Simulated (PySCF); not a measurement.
# The bond of RbI, level by level

What are the lowest state that PBE0 finds, the bond length, vibrational wavenumber and bond energy of RbI, and how much do these hang on the method?

Program: PySCF 2.14.0. Level of theory: Rb def2-SVP with ECP28, I def2-SVP with ECP28, scalar-relativistic core potentials. These are calculated values, not measurements.

## Step 1: Set-up

A driver script around PySCF takes these settings:

- atoms: Rb, I
- charge: 0
- basis: Rb def2-SVP with ECP28, I def2-SVP with ECP28
- Hamiltonian: scalar-relativistic core potentials
- basis functions: 50
- electrons treated: 34
- masses in u: 84.9118, 126.9045
- levels: PBE0, PBE, r²SCAN, PBEsol, BLYP, r²SCANh, HSE06, HF, MP2, SCS-MP2, CCSD, CCSD(T)
- grid: 80 radial by 434 angular points
- occupations: held fixed by the projection of orbital angular momentum
- dissociation limit: Rb + I, each in its ground configuration
- starting distance in angstrom: 3.370
- values of 2S to try: 0, 2

Launch:

```sh
$ OMP_NUM_THREADS=1 python dia.py task.json out
```

After this run come: The PBE0 curve of the state that the search chose; Higher solutions at PBE0; PBE (GGA); r²SCAN (meta-GGA); PBEsol (GGA); BLYP; r²SCANh; HSE06 (range-separated hybrid); RHF (mean field); Adding correlation.

Q: Predict the outcome of this session. Wanted: for each run, Re; ωe; De; μ.

**Answer**, as computed:

Lowest PBE0 solution found, without spin–orbit coupling: ¹Σ⁺ (singlet), closed shell. The other levels ran on it alone.

```tsv
level	Re (Å)	ωe (cm⁻¹)	De (eV)	μ (D)
RHF	3.314	130.6	2.64	-12.92
RHF-MP2	3.256	137.3	3.16	n/a
RHF-SCS-MP2	3.266	136.1	3.11	n/a
RHF-CCSD	3.262	136.8	3.02	n/a
RHF-CCSD(T)	3.260	137.1	3.04	n/a
PBE	3.236	134.5	3.33	-11.27
PBEsol	3.202	138.7	3.48	-11.20
BLYP	3.266	131.1	3.17	-11.15
r²SCAN	3.246	135.6	3.49	-12.07
r²SCANh	3.242	136.3	3.48	-12.12
PBE0	3.229	136.9	3.38	-11.82
HSE06	3.231	136.9	3.38	-11.77
measured	3.176879	138.51	n/a	n/a
```

De is counted to Rb + I in their ground configurations. A positive dipole means Rb(−)I(+).

Measured values: Huber and Herzberg, Constants of Diatomic Molecules, 1979.

Differences from the measured constants:

```tsv
level	Re (mÅ)	ωe (%)
RHF	+137	-5.7
RHF-MP2	+79	-0.9
RHF-SCS-MP2	+90	-1.7
RHF-CCSD	+85	-1.2
RHF-CCSD(T)	+83	-1.0
PBE	+59	-2.9
PBEsol	+25	+0.1
BLYP	+89	-5.3
r²SCAN	+69	-2.1
r²SCANh	+66	-1.6
PBE0	+52	-1.2
HSE06	+54	-1.1
```

Against the measured constants, the bond length is nearest at PBEsol (+25 mÅ) and farthest at RHF (+137 mÅ); the wavenumber is nearest at PBEsol (+0.1 %) and farthest at RHF (-5.7 %). In a basis this small the correlated methods are far from their limit, so the ranking is that of method and basis together. Among the levels with a De in the table, it runs from 2.64 eV (RHF) to 3.49 eV (r²SCAN).

Correlated steps freeze 4 core orbitals. Spin–orbit coupling is left out, which matters for elements this heavy, above all for dissociation energies.

**Sources of the measured values.**

Huber and Herzberg, Constants of Diatomic Molecules, 1979 reports, for the gas: bond length Re 3.17688 Å; harmonic wavenumber ωe 138.51 cm⁻¹.
